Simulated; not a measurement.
**Na3MnCl4: which magnetic state does the SCF reach?**

Wanted: the lowest electronic state of Na3MnCl4 in this cell. One SCF may end in a higher state, so several starts are tried. System: Na3MnCl4, a small unrelaxed supercell with one substitutional d or f atom; the cell holds 8 atoms. One Na of COD entry 9006384 is replaced by Mn, with no charge compensation.

Program: an electronic-structure code. Level of theory: DFT LDA, PAW, plane waves, scalar-relativistic. These are calculated values, not measurements.

## (1) Starting point

It takes space group Pm-3m (No. 221, cubic). The conventional cell has a = 5.774 Å, b = 5.774 Å, c = 5.774 Å, α = 90.00°, β = 90.00°, γ = 90.00°. Mn (site symmetry m-3m) has 6 Cl at 2.89 Å as nearest neighbours. Cl (site symmetry 4/mmm) is surrounded by 2 Mn at 2.89 Å and 4 Na at 2.89 Å. Na (site symmetry 4/mmm) is surrounded by 6 Cl at 2.89 Å. Cl (site symmetry m-3m) is surrounded by 6 Na at 2.89 Å.

As a file:

```xyz
8
Lattice="5.7739 0.0000 0.0000 0.0000 5.7739 0.0000 0.0000 0.0000 5.7739" Properties=species:S:1:pos:R:3 pbc="T T T"
Mn    0.0000    0.0000    0.0000
Cl    2.8870    0.0000    0.0000
Na    0.0000    2.8870    2.8870
Cl    2.8870    2.8870    2.8870
Na    2.8870    0.0000    2.8870
Cl    0.0000    0.0000    2.8870
Na    2.8870    2.8870    0.0000
Cl    0.0000    2.8870    0.0000
```

In tables a label like Cl8 counts atoms in the order of input.yaml; a structure file may count by element.

Planned first: usual moment, plain SCF; no spin polarisation; spin on, no moments given (the program may seed its own), plain SCF. Further starts follow from what these give.

A plain SCF has the search for lower states switched off and ends at the first converged state. Ends within 0.2 meV/atom and 0.1 μB count as one state.

The total moment includes the space between the atomic spheres.

## (2) Usual moment, plain SCF

input.yaml reads:

```yaml
crystal:
  lattice:
    - [5.7739, 0.0, 0.0]
    - [0.0, 5.7739, 0.0]
    - [0.0, 0.0, 5.7739]
  atoms:
    - { symbol: Mn, position: [0.0, 0.0, 0.0], spin: 4.5 }
    - { symbol: Cl, position: [0.5, 0.0, 0.0] }
    - { symbol: Na, position: [0.0, 0.5, 0.5] }
    - { symbol: Cl, position: [0.5, 0.5, 0.5] }
    - { symbol: Na, position: [0.5, 0.0, 0.5] }
    - { symbol: Cl, position: [0.0, 0.0, 0.5] }
    - { symbol: Na, position: [0.5, 0.5, 0.0] }
    - { symbol: Cl, position: [0.0, 0.5, 0.0] }
magnetization:
  spin_polarized: true
hamiltonian:
  xc: lda
  pseudopotentials: { kind: paw }
basis:
  ecutwfc: 420
kpoints:
  mp_grid: { grid: [3, 3, 3] }
scf:
  occupations: { method: gaussian, width: 0.01 }
  lower_state_search: "off"
output:
  forces: true
  stress: true
```

On the command line:

```
$ dft run input.yaml --threads 4 --pin off --max-ram 9216MiB --backend cpu --events-out ev --progress --plain --runs-dir out
```

The log of the run:

```text
Engine: dft, aarch64-unknown-linux-gnu
Pseudopotentials: kind: paw
Pseudopotential: Mn, paw, valence charge 15, recommended cutoff 420 eV (normal), Mn.paw
Pseudopotential: Cl, paw, valence charge 7, recommended cutoff 420 eV (normal), Cl.paw
Pseudopotential: Na, paw, valence charge 9, recommended cutoff 420 eV (normal), Na.paw
Functional definition: SPW92
  exchange = slater_x
  correlation = pw_c
Crystal: 8 atoms, lattice volume = 192.490 Å³
Basis set: ecut = 420 eV, 3791 PW (Γ)
Bands: 46, of which v1, the nominal top of the filled ones, is band 35 counted from 1 (34 counted from 0)
Symmetry: 48 space group operations
Space group: Pm-3m (ITA 221), of the structure as read, at distance tolerance 5.8e-5 Å
Magnetic group: BNS 221.92 (UNI 1594), of the structure as read, at distance tolerance 5.8e-5 Å
k-points: 4 of 27
Non-local potential: Mn, projectors of the file, l = 0: 3, l = 1: 2, l = 2: 3, l = 3: 1
Non-local potential: Cl, projectors of the file, l = 0: 2, l = 1: 2, l = 2: 2
Non-local potential: Na, projectors of the file, l = 0: 3, l = 1: 2, l = 2: 1
PAW form: soft (Blöchl's): semilocal exchange-correlation on the pseudo side does not see the compensation charge
PAW frozen core: Mn, regenerated for the run's functional, and the local potential with it (the file was generated under x = pbe(κ = 0.804, μ = 0.2195149727645171), c = pbe(β = 0.06672455060314922))
PAW frozen core: Cl, regenerated for the run's functional, and the local potential with it (the file was generated under x = pbe(κ = 0.804, μ = 0.2195149727645171), c = pbe(β = 0.06672455060314922))
PAW frozen core: Na, regenerated for the run's functional, and the local potential with it (the file was generated under x = pbe(κ = 0.804, μ = 0.2195149727645171), c = pbe(β = 0.06672455060314922))
PAW one-centre angular grid: Mn, 590 points (default); XC on 64 Gauss nodes
PAW one-centre angular grid: Cl, 110 points (default); XC on 64 Gauss nodes
PAW one-centre angular grid: Na, 110 points (default); XC on 64 Gauss nodes
Initial density: superposition of atomic densities (chi_scale 0.1, normalization cell, long waves kept (reshape's long-wave potential 0.01 eV rms))
Starting moments: Σ|m| = 4.5 μB on 1 of 8 sites
Initial wavefunctions: pseudopotential atomic-orbital guess
Functional: x = slater, c = lda
SCF iter   1: F=—  HF=-12443.701250 eV  |F-HF|=—  |Δ(HF+E_count)|=         —  Δρ=2.53e-1 (↑6.58e-2 ↓2.53e-1)  dr2=2.40e2  dr2_m=1.78e1  M=0.815 μB ∫|m|=0.884 μB  β_m=0.30  ethr=3.10e-3  ⟨swp⟩=7.2  Hψ=1443  notcnv=0
preconditioner: auto → Resta (q_TF=auto, 2.305 Å⁻¹)  ε∞=3.9  [insulator: Δε(μ)=0.064 eV  Ē_g=9.668 eV  σ=0.010 eV  W_gap=0.50  n_scr=32 (ndim 8)  ℏωp=16.5 eV  f_vac=0.000  D(μ)=25.08/eV (n_scr^D=364)  ε∞_Penn≈3.9]
spin=Collinear: Resta preconditioning applied to the charge; magnetization (m = ρ↑ − ρ↓) channel mixes plain (no charge-response kernel on spin).
SCF iter   2: F=—  HF=-12442.171302 eV  |F-HF|=—  |Δ(HF+E_count)|=    1.53e0  Δρ=2.31e-1 (↑2.31e-1 ↓5.62e-2)  dr2=1.92e2  dr2_m=1.40e1  M=2.813 μB ∫|m|=2.813 μB  β_m=0.30  ethr=3.10e-3  ⟨swp⟩=7.8  Hψ=1550  notcnv=0  defer=39
SCF iter   3: F=—  HF=-12427.316819 eV  |F-HF|=—  |Δ(HF+E_count)|=    1.49e1  Δρ=1.57e-2 (↑1.54e-2 ↓1.57e-2)  dr2=1.39e0  dr2_m=2.71e-2  M=4.519 μB ∫|m|=4.551 μB  β_m=0.30  ethr=3.10e-3  ⟨swp⟩=4.4  Hψ=856  notcnv=0  defer=38
SCF iter   4: F=—  HF=-12426.818600 eV  |F-HF|=—  |Δ(HF+E_count)|=   4.98e-1  Δρ=8.23e-3 (↑8.23e-3 ↓7.05e-3)  dr2=4.89e-1  dr2_m=1.78e-2  M=4.519 μB ∫|m|=4.533 μB  β_m=0.30  ethr=1.99e-3  ⟨swp⟩=2.8  Hψ=745  notcnv=0  defer=36
Mixer restart at iter 4: flushing history
spin-set hold released at iteration 4 (the charge has settled, or the pull on large starting moments outlasts its swing): the magnetisation degrees of freedom join the quasi-Newton model from the next iteration; the mixer history was flushed
SCF iter   5: F=—  HF=-12426.724808 eV  |F-HF|=—  |Δ(HF+E_count)|=   9.38e-2  Δρ=5.87e-3 (↑5.87e-3 ↓5.51e-3)  dr2=2.78e-1  dr2_m=1.10e-2  M=4.519 μB ∫|m|=4.541 μB  β_m=0.65  ethr=6.99e-4  ⟨swp⟩=2.5  Hψ=458  notcnv=0  defer=33
SCF iter   6: F=—  HF=-12426.619587 eV  |F-HF|=—  |Δ(HF+E_count)|=   1.05e-1  Δρ=1.98e-3 (↑1.98e-3 ↓1.75e-3)  dr2=2.44e-2  dr2_m=2.06e-4  M=4.519 μB ∫|m|=4.550 μB  β_m=0.62  ethr=3.97e-4  ⟨swp⟩=3.5  Hψ=648  notcnv=0  defer=33
SCF iter   7: F=—  HF=-12426.614208 eV  |F-HF|=—  |Δ(HF+E_count)|=   5.38e-3  Δρ=1.51e-3 (↑1.51e-3 ↓1.16e-3)  dr2=1.25e-2  dr2_m=1.32e-4  M=4.519 μB ∫|m|=4.560 μB  β_m=0.58  ethr=3.48e-5  ⟨swp⟩=3.1  Hψ=696  notcnv=0  defer=33
SCF iter   8: F=—  HF=-12426.612378 eV  |F-HF|=—  |Δ(HF+E_count)|=   1.83e-3  Δρ=4.40e-4 (↑4.40e-4 ↓3.45e-4)  dr2=1.19e-3  dr2_m=1.28e-5  M=4.519 μB ∫|m|=4.556 μB  β_m=0.69  ethr=1.78e-5  ⟨swp⟩=2.8  Hψ=498  notcnv=0  defer=33
SCF iter   9: F=—  HF=-12426.612377 eV  |F-HF|=—  |Δ(HF+E_count)|=   1.32e-6  Δρ=1.18e-4 (↑9.21e-5 ↓1.18e-4)  dr2=1.13e-4  dr2_m=2.68e-6  M=4.519 μB ∫|m|=4.554 μB  β_m=0.84  ethr=1.70e-6  ⟨swp⟩=2.6  Hψ=420  notcnv=0  defer=33
SCF iter  10: F=—  HF=-12426.612390 eV  |F-HF|=—  |Δ(HF+E_count)|=   1.30e-5  Δρ=3.90e-5 (↑3.90e-5 ↓3.72e-5)  dr2=8.00e-6  dr2_m=4.47e-7  M=4.519 μB ∫|m|=4.554 μB  β_m=0.79  ethr=1.62e-7  ⟨swp⟩=3.0  Hψ=582  notcnv=0  defer=33
SCF iter  11: F=—  HF=-12426.612375 eV  |F-HF|=—  |Δ(HF+E_count)|=   1.50e-5  Δρ=1.14e-5 (↑1.13e-5 ↓1.14e-5)  dr2=5.49e-7  dr2_m=5.55e-8  M=4.519 μB ∫|m|=4.554 μB  β_m=0.90  ethr=1.14e-8  ⟨swp⟩=2.5  Hψ=604  notcnv=0  defer=33
iter 12 met the thresholds in force, and the SCF goes on: an eigenvalue changes by 0.60 meV, over its tolerance of 0.50 meV (output.eigenvalues, Limitations)
SCF iter  12: F=-12426.612375 eV  HF=-12426.612375 eV  |F-HF|=1.03e-8  |Δ(HF+E_count)|=   1.48e-7  Δρ=1.93e-6 (↑1.93e-6 ↓1.67e-6)  dr2=2.10e-8  dr2_m=1.33e-10  M=4.519 μB ∫|m|=4.554 μB  β_m=0.90  ethr=1.43e-10  ⟨swp⟩=12.5  Hψ=1784  notcnv=0
SCF iter  13: F=-12426.612375 eV  HF=-12426.612375 eV  |F-HF|=4.55e-10  |Δ(HF+E_count)|=  1.82e-10  Δρ=4.39e-7 (↑4.16e-7 ↓4.39e-7)  dr2=1.47e-9  dr2_m=4.89e-11  M=4.519 μB ∫|m|=4.554 μB  ethr=3.01e-11  ⟨swp⟩=2.0  Hψ=998  notcnv=0
SCF 1 converged in 13 iterations: F = -12426.612375 eV  dr2 = 1.47e-9
SCF converged after 13 iterations
an eigenvalue changed by more than its tolerance at an iteration that met the thresholds in force, so the SCF went on 1 time: the last check found none over its tolerance
Magnetization: 4.5185 μB (37.2593 up, 32.7407 down)
Absolute magnetization: 4.5540 μB (∫|ρ↑−ρ↓|, with the PAW one-centre terms)
Spin contamination: 0.0437 ħ² per cell (⟨S²⟩ above its minimum at these occupations)
Per-site moments (μB) at R_I (Å): [(4.201865460794427, 1.1908668750000002), (0.026337790987208363, 1.1908668750000002), (-0.0013363069534181925, 1.1908668750000002), (-0.0010545530198951564, 1.1908668750000002), (-0.001336306953417475, 1.1908668750000002), (0.026337790987205904, 1.1908668750000002), (-0.0013363069534181675, 1.1908668750000002), (0.02633779098720541, 1.1908668750000002)]
Free energy (F): -12426.612375 eV
Harris-Foulkes:  -12426.612375 eV  (|F-HF|=4.55e-10)
Internal energy: -12426.611225 eV  (E = F + TS)
E sigma→0 (E₀):  -12426.611800 eV
Entropy (-TS):   -0.001150 eV (-0.144 meV/atom)
Fermi energy:    5.629634 eV
--- Per-component energies (eV) ---
  E_band       = -1121.040934
  E_kinetic    = 1303.116346
  E_local      = -7672.172197  (includes V_loc(G=0)·N_el)
  E_nonlocal   = 730.235212
  E_hartree    = 2858.611113
  E_xc         = -644.643629
  E_vxc        = -771.754413  (∫ρ·V_xc dr)
  E_paw        = -4486.589480  (= ΣΔE_a)
  E_vpaw       = -427.687903  (= ΣTr[D̂ρ^β])
  E_aug_tail   = 0.000367  (compensation charges beyond the density's cutoff)
  E_ewald      = -4516.737548
  E_core_change = 1.568590  (= ΣΔE_core)
  E_smearing   = -0.001150  (= −TS)
  E_closure    = 0.000000  (closes the sum)
  Σ components = -12426.612375   (vs F -12426.612375, Δ=0.00e0)
--- Forces (eV/Å), atoms counted from 1 ---
  atom   1  Mn    -0.00000000    -0.00000000     0.00000000
  atom   2  Cl     0.00000000    -0.00000000     0.00000000
  atom   3  Na     0.00000000    -0.00000000    -0.00000000
  atom   4  Cl     0.00000000    -0.00000000     0.00000000
  atom   5  Na    -0.00000000    -0.00000000     0.00000000
  atom   6  Cl     0.00000000    -0.00000000     0.00000000
  atom   7  Na     0.00000000    -0.00000000     0.00000000
  atom   8  Cl     0.00000000     0.00000000     0.00000000
  max |Σ_I F_I| component: 9.97e-29 eV/Å
--- Stress (GPa, compression-positive) ---
       -4.735200       0.000000       0.000000
        0.000000      -4.735200       0.000000
       -0.000000       0.000000      -4.735200
  P = ⅓ Tr σ = -4.7352 GPa (-47.352 kbar)
```

It took 2.2 s on 4 threads of Arm Neoverse V2, shared host; peak memory 0.47 GiB.

Result: ferromagnetic, site moments Mn1 4.20 μB, total 4.52 μB per cell, no gap on the k-mesh.

## (3) No spin polarisation

input.yaml, as its differences from that of step 2:

```diff
@@ -6,3 +6,3 @@
   atoms:
-    - { symbol: Mn, position: [0.0, 0.0, 0.0], spin: 4.5 }
+    - { symbol: Mn, position: [0.0, 0.0, 0.0] }
     - { symbol: Cl, position: [0.5, 0.0, 0.0] }
@@ -14,4 +14,2 @@
     - { symbol: Cl, position: [0.0, 0.5, 0.0] }
-magnetization:
-  spin_polarized: true
 hamiltonian:
@@ -29 +27,5 @@
   stress: true
+  write_density: true
+  write_potential: true
+  elf: true
+  volumetric_format: npy
```

On the command line:

```
$ dft run input.yaml --threads 4 --pin off --max-ram 9216MiB --backend cpu --events-out ev --progress --plain --runs-dir out
```

The log of the run (excerpt; [...] marks lines left out):

```text
[... 10 lines as in an earlier run ...]
Bands: 43, of which v1, the nominal top of the filled ones, is band 35 counted from 1 (34 counted from 0)
[... 13 lines as in an earlier run ...]
[...]
[... 2 lines as in an earlier run ...]
SCF iter   1: F=—  HF=-12423.982534 eV  |F-HF|=—  |Δ(HF+E_count)|=         —  Δρ=2.05e-2  dr2=2.59e-1  ethr=1.77e-3  ⟨swp⟩=6.5  Hψ=636  notcnv=0
[...]
SCF iter  11: F=-12423.882610 eV  HF=-12423.882610 eV  |F-HF|=3.93e-8  |Δ(HF+E_count)|=   3.77e-7  Δρ=5.35e-6  dr2=4.96e-8  ethr=1.43e-10  ⟨swp⟩=12.8  Hψ=1240  notcnv=0
[...]
SCF converged after 11 iterations
Free energy (F): -12423.882610 eV
[...]
E sigma→0 (E₀):  -12423.880143 eV
Entropy (-TS):   -0.004933 eV (-0.617 meV/atom)
Fermi energy:    4.469158 eV
[...]
--- Forces (eV/Å), atoms counted from 1 ---
  atom   1  Mn    -0.00000000     0.00000000    -0.00000000
  atom   2  Cl     0.00000000    -0.00000000    -0.00000000
  atom   3  Na     0.00000000     0.00000000     0.00000000
  atom   4  Cl     0.00000000    -0.00000000    -0.00000000
  atom   5  Na    -0.00000000    -0.00000000     0.00000000
  atom   6  Cl     0.00000000     0.00000000     0.00000000
  atom   7  Na    -0.00000000     0.00000000    -0.00000000
  atom   8  Cl     0.00000000     0.00000000     0.00000000
[...]
--- Stress (GPa, compression-positive) ---
       -6.943872      -0.000000       0.000000
       -0.000000      -6.943872       0.000000
        0.000000       0.000000      -6.943872
  P = ⅓ Tr σ = -6.9439 GPa (-69.439 kbar)
--- Band table (eV) ---
[...]
```

Wall time 1.1 s (4 threads of Arm Neoverse V2, shared host); peak memory 0.43 GiB.

The state reached is non-magnetic (no spin polarisation), no gap on the k-mesh. It lies 341 meV/atom above the lowest state so far (step 2).

Density in a lattice plane of the grid's cell (edges 5.77 and 5.77 Å, at 0.000 of the third edge), which holds Mn and Cl and Na.

Ten even steps from ' ' (-0.05 e/Å³) to '@' (28.72 e/Å³):
```
**==..                                      ..==
....                                          ..
                                                
                                                
                                                
                                                
                                                
                        ..                      
                    ..--==--..                  
                    ..++**++..                  
                    ..--==--..                  
                        ..                      
                                                
                                                
                                                
                                                
                                                
....                                          ..
**==..                                      ..==
@@##::                                      ::##
```
Columns run along the first of these edges and rows up along the second, over one cell in 24 and 20 even steps from the bottom left corner. Atoms in the plane (fractional): Mn at (0.00, 0.00), Cl at (0.50, 0.00), Na at (0.50, 0.50), Cl at (0.00, 0.50).

ELF in the same plane.

Values, 12 rows by 12 columns:
```
0.63 0.42 0.11 0.22 0.74 0.85 0.78 0.85 0.74 0.22 0.11 0.42
0.11 0.11 0.10 0.12 0.51 0.81 0.86 0.81 0.51 0.12 0.10 0.11
0.26 0.22 0.12 0.05 0.13 0.34 0.40 0.34 0.13 0.05 0.12 0.22
0.80 0.74 0.51 0.13 0.01 0.03 0.10 0.03 0.01 0.13 0.51 0.74
0.75 0.85 0.81 0.34 0.03 0.57 0.61 0.57 0.03 0.34 0.81 0.85
0.23 0.78 0.86 0.40 0.10 0.61 0.21 0.61 0.10 0.40 0.86 0.78
0.75 0.85 0.81 0.34 0.03 0.57 0.61 0.57 0.03 0.34 0.81 0.85
0.80 0.74 0.51 0.13 0.01 0.03 0.10 0.03 0.01 0.13 0.51 0.74
0.26 0.22 0.12 0.05 0.13 0.34 0.40 0.34 0.13 0.05 0.12 0.22
0.11 0.11 0.10 0.12 0.51 0.81 0.86 0.81 0.51 0.12 0.10 0.11
0.63 0.42 0.11 0.22 0.74 0.85 0.78 0.85 0.74 0.22 0.11 0.42
0.91 0.63 0.11 0.26 0.80 0.75 0.23 0.75 0.80 0.26 0.11 0.63
```
Columns run along the first of these edges and rows up along the second, over one cell in 12 and 12 even steps from the bottom left corner. Atoms in the plane (fractional): Mn at (0.00, 0.00), Cl at (0.50, 0.00), Na at (0.50, 0.50), Cl at (0.00, 0.50).

Both are smooth fields of the valence electrons: close to the nuclei they are not physical.

The highest ELF values outside the cores: 0.89 in the shell around Cl, 0.8 Å from Cl.

## (4) Spin on, no moments given (the program may seed its own), plain SCF

input.yaml, as its differences from that of step 3:

```diff
@@ -31 +31,3 @@
   volumetric_format: npy
+magnetization:
+  spin_polarized: true
```

On the command line:

```
$ dft run input.yaml --threads 4 --pin off --max-ram 9216MiB --backend cpu --events-out ev --progress --plain --runs-dir out
```

The log of the run (excerpt; [...] marks lines left out):

```text
band count auto-derived: 46 (N_el = 70.0; filled up to band 35; 43 by the electrons, moments and atoms)
[... 27 lines as in an earlier run ...]
SCF iter   1: F=—  HF=-12448.373501 eV  |F-HF|=—  |Δ(HF+E_count)|=         —  Δρ=1.60e-1 (↑1.60e-1 ↓1.60e-1)  dr2=2.55e2  dr2_m=0.00e0  M=0.000 μB ∫|m|=0.000 μB  β_m=0.30  ethr=3.10e-3  ⟨swp⟩=6.5  Hψ=714  notcnv=0  defer=1
[...]
[... 1 line as in an earlier run ...]
[...]
SCF iter  16: F=-12426.613119 eV  HF=-12426.613119 eV  |F-HF|=2.29e-9  |Δ(HF+E_count)|=   9.34e-9  Δρ=9.09e-7 (↑7.21e-7 ↓9.09e-7)  dr2=4.87e-9  dr2_m=1.19e-10  M=4.519 μB ∫|m|=4.555 μB  ethr=1.43e-10  ⟨swp⟩=7.4  Hψ=1855  notcnv=0
[...]
SCF converged after 16 iterations
Magnetization: 4.5185 μB (37.2593 up, 32.7407 down)
Absolute magnetization: 4.5554 μB (∫|ρ↑−ρ↓|, with the PAW one-centre terms)
Spin contamination: 0.0272 ħ² per cell (⟨S²⟩ above its minimum at these occupations)
[...]
Free energy (F): -12426.613119 eV
[...]
E sigma→0 (E₀):  -12426.612359 eV
Entropy (-TS):   -0.001519 eV (-0.190 meV/atom)
Fermi energy:    5.652079 eV
[... 36 lines left out: energy terms, forces, stress, bands ...]
```

Run time: 2.4 s. Hardware: 4 threads of Arm Neoverse V2, shared host; peak memory 0.45 GiB.

The run ends in the same state as step 2 (ferromagnetic); it took 16 iterations.

## (5) Usual moment scaled by 0.1, plain SCF

input.yaml, as its differences from that of step 4:

```diff
@@ -6,3 +6,3 @@
   atoms:
-    - { symbol: Mn, position: [0.0, 0.0, 0.0] }
+    - { symbol: Mn, position: [0.0, 0.0, 0.0], spin: 0.45 }
     - { symbol: Cl, position: [0.5, 0.0, 0.0] }
@@ -14,2 +14,4 @@
     - { symbol: Cl, position: [0.0, 0.5, 0.0] }
+magnetization:
+  spin_polarized: true
 hamiltonian:
@@ -31,3 +33 @@
   volumetric_format: npy
-magnetization:
-  spin_polarized: true
```

On the command line:

```
$ dft run input.yaml --threads 4 --pin off --max-ram 9216MiB --backend cpu --events-out ev --progress --plain --runs-dir out
```

The log of the run (excerpt; [...] marks lines left out):

```text
[... 10 lines as in an earlier run ...]
Bands: 44, of which v1, the nominal top of the filled ones, is band 35 counted from 1 (34 counted from 0)
[... 15 lines as in an earlier run ...]
Starting moments: Σ|m| = 0.45 μB on 1 of 8 sites
[... 2 lines as in an earlier run ...]
SCF iter   1: F=—  HF=-12448.327037 eV  |F-HF|=—  |Δ(HF+E_count)|=         —  Δρ=1.71e-1 (↑1.50e-1 ↓1.71e-1)  dr2=2.55e2  dr2_m=1.98e-1  M=0.307 μB ∫|m|=0.315 μB  β_m=0.30  ethr=3.10e-3  ⟨swp⟩=6.8  Hψ=1351  notcnv=0
[...]
[... 1 line as in an earlier run ...]
[...]
spin-set hold released at iteration 8 (site moments contracting): the magnetisation degrees of freedom join the quasi-Newton model from the next iteration; the mixer history was flushed
[...]
SCF iter  15: F=-12426.613119 eV  HF=-12426.613119 eV  |F-HF|=1.66e-8  |Δ(HF+E_count)|=   5.17e-9  Δρ=2.16e-6 (↑1.98e-6 ↓2.16e-6)  dr2=2.36e-8  dr2_m=2.69e-10  M=4.519 μB ∫|m|=4.555 μB  ethr=1.43e-10  ⟨swp⟩=16.1  Hψ=2525  notcnv=0
[...]
SCF converged after 15 iterations
Magnetization: 4.5185 μB (37.2593 up, 32.7407 down)
Absolute magnetization: 4.5554 μB (∫|ρ↑−ρ↓|, with the PAW one-centre terms)
Spin contamination: 0.0272 ħ² per cell (⟨S²⟩ above its minimum at these occupations)
[...]
Free energy (F): -12426.613119 eV
[...]
E sigma→0 (E₀):  -12426.612359 eV
Entropy (-TS):   -0.001519 eV (-0.190 meV/atom)
Fermi energy:    5.652095 eV
[... 36 lines left out: energy terms, forces, stress, bands ...]
```

It took 2.5 s on 4 threads of Arm Neoverse V2, shared host; peak memory 0.45 GiB.

The run ends in the same state as step 2 (ferromagnetic); it took 15 iterations.

(Part 1 of 2 ends here.)
